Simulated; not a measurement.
# FeClO (sextet): from a generated start to a stationary point

Where does this start of FeClO (sextet) end when it is relaxed?

The runs use an electronic-structure code, Gaussian basis; UKS PBE0/def2-TZVP.

### 1 Where the work starts

3 atoms, charge 0, spin multiplicity 6.

Atoms are counted from 1 here; the program's logs count them from 0.

Bond lengths: Fe1–O2 1.670 Å, Fe1–Cl3 2.067 Å. Angles: O2–Fe1–Cl3 106.5°.

Coordinates:

```csv
atom,x (Å),y (Å),z (Å)
Fe1,0.01377,0.35194,-0.55476
O2,-0.02797,1.68294,0.45292
Cl3,-0.00906,-1.31386,0.66946
```

The start was built by rule and, where that kept it together, relaxed with GFN2-xTB. Sticks and bond lists go by distance. 

### 2 The run

in.yaml reads:

```yaml
crystal:
  periodic: [false, false, false]
  atoms:
    - {symbol: Fe, position_ang: [0.013767, 0.351944, -0.554762]}
    - {symbol: O, position_ang: [-0.027974, 1.682937, 0.452915]}
    - {symbol: Cl, position_ang: [-0.009061, -1.313860, 0.669459]}
basis:
  gaussian: {orbitals: def2-TZVP}
magnetization: {spin_polarized: true, initial_magnetization: 5}
hamiltonian: {xc: pbe0}
relax: {f_tol: 0.004, max_steps: 80}
```

Launch:

```
dft run in.yaml --threads 1 --pin off --events-out ev --progress --plain --max-ram 2176MiB
```

Standard output:

```text
Functional definition: PBE0
  name "PBE0"
  cite "Adamo & Barone, J. Chem. Phys. 110, 6158 (1999) doi:10.1063/1.478522"
  cite "Perdew, Burke & Ernzerhof, Phys. Rev. Lett. 77, 3865 (1996) doi:10.1103/PhysRevLett.77.3865"
  parent pbe
  parameter a = 0.25
  parameter kappa = 0.804
  parameter beta = 0.06672455060314922
  exchange = (1 - a)*pbe_x(kappa = kappa, mu = beta*pi^2/3) + a*exact_x
  correlation = pbe_c(beta = beta)
950 factors; their error is unknown
mean field evaluation 1: about -48937.1723 eV, gradient 4.6e1 eV
mean field evaluation 2: about -48844.4914 eV, gradient 1.3e2 eV
mean field evaluation 4: about -48944.8862 eV, gradient 1.6e1 eV
mean field evaluation 8: about -48945.5918 eV, gradient 2.1e-1 eV
mean field evaluation 16: about -48945.7672 eV, gradient 1.5e-2 eV
mean field evaluation 32: about -48944.6354 eV, gradient 7.4e0 eV
mean field -48945.76726113 eV, -1798.7237702140 hartree, gradient 3.9e-5 eV, S^2 8.776937; 5 other end points of the search recorded, 0 dependent functions left out
the calculation of the forces begins
reference -48945.76728756 eV, -1798.7237711851 hartree; 28, 23 occupied and 85, 90 virtual orbitals, 950 factors
relax step   1: F+E_penalty+E_count = -48945.76726113 eV  Δ(F+E_penalty+E_count) = +0.000e0 eV  max|allowed force component| = 1.696e0 eV/Å  Δτ_max = 0.0000 Å  (130 SCF iters, accepted)
these checks for a lower state are left out or cut short: starts, cluster_reference, orbital_swaps, neighbouring_geometries, increment
950 factors; their error is unknown
mean field -48946.15233847 eV, -1798.7379215452 hartree, gradient 1.5e-5 eV, S^2 8.777497; 0 other end points of the search recorded, 0 dependent functions left out
the calculation of the forces begins
reference -48946.15236481 eV, -1798.7379225130 hartree; 28, 23 occupied and 85, 90 virtual orbitals, 950 factors
relax step   2: F+E_penalty+E_count = -48946.15233847 eV  Δ(F+E_penalty+E_count) = -3.851e-1 eV  max|allowed force component| = 1.410e0 eV/Å  Δτ_max = 0.1947 Å  (80 SCF iters, accepted)
these checks for a lower state are left out or cut short: starts, cluster_reference, orbital_swaps, neighbouring_geometries, increment
950 factors; their error is unknown
mean field evaluation 64: about -48946.3267 eV, gradient 2.2e-5 eV
mean field -48946.32672084 eV, -1798.7443299791 hartree, gradient 2.2e-5 eV, S^2 8.777979; 0 other end points of the search recorded, 0 dependent functions left out
the calculation of the forces begins
reference -48946.32674695 eV, -1798.7443309386 hartree; 28, 23 occupied and 85, 90 virtual orbitals, 950 factors
relax step   3: F+E_penalty+E_count = -48946.32672084 eV  Δ(F+E_penalty+E_count) = -1.744e-1 eV  max|allowed force component| = 1.880e0 eV/Å  Δτ_max = 0.1950 Å  (82 SCF iters, accepted)
these checks for a lower state are left out or cut short: starts, cluster_reference, orbital_swaps, neighbouring_geometries, increment
950 factors; their error is unknown
mean field -48946.46994063 eV, -1798.7495932093 hartree, gradient 1.7e-5 eV, S^2 8.773122; 0 other end points of the search recorded, 0 dependent functions left out
the calculation of the forces begins
reference -48946.46996734 eV, -1798.7495941910 hartree; 28, 23 occupied and 85, 90 virtual orbitals, 950 factors
relax step   4: F+E_penalty+E_count = -48946.46994063 eV  Δ(F+E_penalty+E_count) = -1.432e-1 eV  max|allowed force component| = 8.868e-1 eV/Å  Δτ_max = 0.1999 Å  (63 SCF iters, accepted)
these checks for a lower state are left out or cut short: starts, cluster_reference, orbital_swaps, neighbouring_geometries, increment
950 factors; their error is unknown
mean field -48946.49681146 eV, -1798.7505806940 hartree, gradient 1.7e-5 eV, S^2 8.773632; 0 other end points of the search recorded, 0 dependent functions left out
the calculation of the forces begins
reference -48946.49683813 eV, -1798.7505816742 hartree; 28, 23 occupied and 85, 90 virtual orbitals, 950 factors
relax step   5: F+E_penalty+E_count = -48946.49681146 eV  Δ(F+E_penalty+E_count) = -2.687e-2 eV  max|allowed force component| = 4.765e-1 eV/Å  Δτ_max = 0.1821 Å  (63 SCF iters, accepted)
these checks for a lower state are left out or cut short: starts, cluster_reference, orbital_swaps, neighbouring_geometries, increment
950 factors; their error is unknown
mean field -48946.50085377 eV, -1798.7507292463 hartree, gradient 2.7e-5 eV, S^2 8.773618; 0 other end points of the search recorded, 0 dependent functions left out
the calculation of the forces begins
reference -48946.50088051 eV, -1798.7507302287 hartree; 28, 23 occupied and 85, 90 virtual orbitals, 950 factors
relax step   6: F+E_penalty+E_count = -48946.50085377 eV  Δ(F+E_penalty+E_count) = -4.042e-3 eV  max|allowed force component| = 1.442e-1 eV/Å  Δτ_max = 0.0465 Å  (54 SCF iters, accepted)
these checks for a lower state are left out or cut short: starts, cluster_reference, orbital_swaps, neighbouring_geometries, increment
950 factors; their error is unknown
mean field evaluation 96: about -48946.3287 eV, gradient 3.0e-1 eV
mean field -48946.50304799 eV, -1798.7508098824 hartree, gradient 2.4e-5 eV, S^2 8.773687; 0 other end points of the search recorded, 0 dependent functions left out
the calculation of the forces begins
reference -48946.50307475 eV, -1798.7508108659 hartree; 28, 23 occupied and 85, 90 virtual orbitals, 950 factors
relax step   7: F+E_penalty+E_count = -48946.50304799 eV  Δ(F+E_penalty+E_count) = -2.194e-3 eV  max|allowed force component| = 4.696e-3 eV/Å  Δτ_max = 0.0606 Å  (60 SCF iters, accepted)
these checks for a lower state are left out or cut short: starts, cluster_reference, orbital_swaps, neighbouring_geometries, increment
950 factors; their error is unknown
mean field -48946.50306847 eV, -1798.7508106351 hartree, gradient 2.3e-5 eV, S^2 8.773697; 0 other end points of the search recorded, 0 dependent functions left out
the calculation of the forces begins
reference -48946.50309523 eV, -1798.7508116185 hartree; 28, 23 occupied and 85, 90 virtual orbitals, 950 factors
relax step   8: F+E_penalty+E_count = -48946.50306847 eV  Δ(F+E_penalty+E_count) = -2.048e-5 eV  max|allowed force component| = 9.824e-3 eV/Å  Δτ_max = 0.0072 Å  (49 SCF iters, accepted)
these checks for a lower state are left out or cut short: starts, cluster_reference, orbital_swaps, neighbouring_geometries, increment
950 factors; their error is unknown
mean field -48946.50306985 eV, -1798.7508106857 hartree, gradient 2.8e-5 eV, S^2 8.773677; 0 other end points of the search recorded, 0 dependent functions left out
the calculation of the forces begins
reference -48946.50309661 eV, -1798.7508116692 hartree; 28, 23 occupied and 85, 90 virtual orbitals, 950 factors
relax step   9: F+E_penalty+E_count = -48946.50306985 eV  Δ(F+E_penalty+E_count) = -1.377e-6 eV  max|allowed force component| = 5.338e-3 eV/Å  Δτ_max = 0.0004 Å  (36 SCF iters, accepted)
these checks for a lower state are left out or cut short: starts, cluster_reference, orbital_swaps, neighbouring_geometries, increment
950 factors; their error is unknown
mean field -48946.50307024 eV, -1798.7508106999 hartree, gradient 1.1e-5 eV, S^2 8.773684; 0 other end points of the search recorded, 0 dependent functions left out
the calculation of the forces begins
reference -48946.50309700 eV, -1798.7508116833 hartree; 28, 23 occupied and 85, 90 virtual orbitals, 950 factors
relax step  10: F+E_penalty+E_count = -48946.50307024 eV  Δ(F+E_penalty+E_count) = -3.863e-7 eV  max|allowed force component| = 1.019e-4 eV/Å  Δτ_max = 0.0001 Å  (36 SCF iters, accepted)
950 factors; their error is unknown
mean field evaluation 128: about -48946.2081 eV, gradient 5.1e0 eV
mean field -48946.50307024 eV, -1798.7508106999 hartree, gradient 1.1e-5 eV, S^2 8.773684; 5 other end points of the search recorded, 0 dependent functions left out
the calculation of the forces begins
reference -48946.50309700 eV, -1798.7508116833 hartree; 28, 23 occupied and 85, 90 virtual orbitals, 950 factors
Total energy: -48946.50309700 eV, -1798.7508116833 hartree
Atom 0 at    -0.008679     0.414448     0.170798 Å, force    -0.000001     0.000102    -0.000013 eV/Å
Atom 1 at    -0.017296     2.040299    -0.001111 Å, force     0.000000    -0.000045     0.000006 eV/Å
Atom 2 at     0.002707    -1.733726     0.397925 Å, force     0.000000    -0.000057     0.000007 eV/Å
Dipole moment:     0.000295    -0.055731     0.005897 e Å
```

Wall time 1.7 min (1 thread of Arm Neoverse V1, shared host); peak memory 0.42 GiB.

Step by step:

| step | energy from step 1 (eV) | largest force component (eV/Å) |
| --- | --- | --- |
| 1 | 0.0000 | 1.6960 |
| 2 | -0.3851 | 1.4104 |
| 3 | -0.5595 | 1.8804 |
| 4 | -0.7027 | 0.8868 |
| 5 | -0.7295 | 0.4765 |
| 6 | -0.7336 | 0.1442 |
| 7 | -0.7358 | 0.0047 |
| 8 | -0.7358 | 0.0098 |
| 9 | -0.7358 | 0.0053 |
| 10 | -0.7358 | 0.0001 |

Bonds that changed most:

| bond | before (Å) | after (Å) | change (Å) |
| --- | --- | --- | --- |
| Fe1–Cl3 | 2.067 | 2.160 | +0.093 |
| Fe1–O2 | 1.670 | 1.635 | -0.035 |

Mulliken charges at the end point, from the report:

```
atom  value (e)
 Fe1       0.91
  O2      -0.52
 Cl3      -0.38
```

At the end: Bond lengths: Fe1–O2 1.635 Å, Fe1–Cl3 2.160 Å. Angles: O2–Fe1–Cl3 180.0°.

### 3 Results

| quantity | value |
| --- | --- |
| steps | 10 |
| energy gained | 0.736 eV |
| shift from the start (rms) | 0.610 Å |
| total energy | -48946.5031 eV |
| dipole moment | 0.27 D |
| ⟨S²⟩ | 8.774 |

What this shows: The bonds of the start are those of the end. Fe1–Cl3 went from 2.067 to 2.160 Å. No vibrations were run, so this is a stationary point, not a proven minimum, and this spin need not be the ground state's.
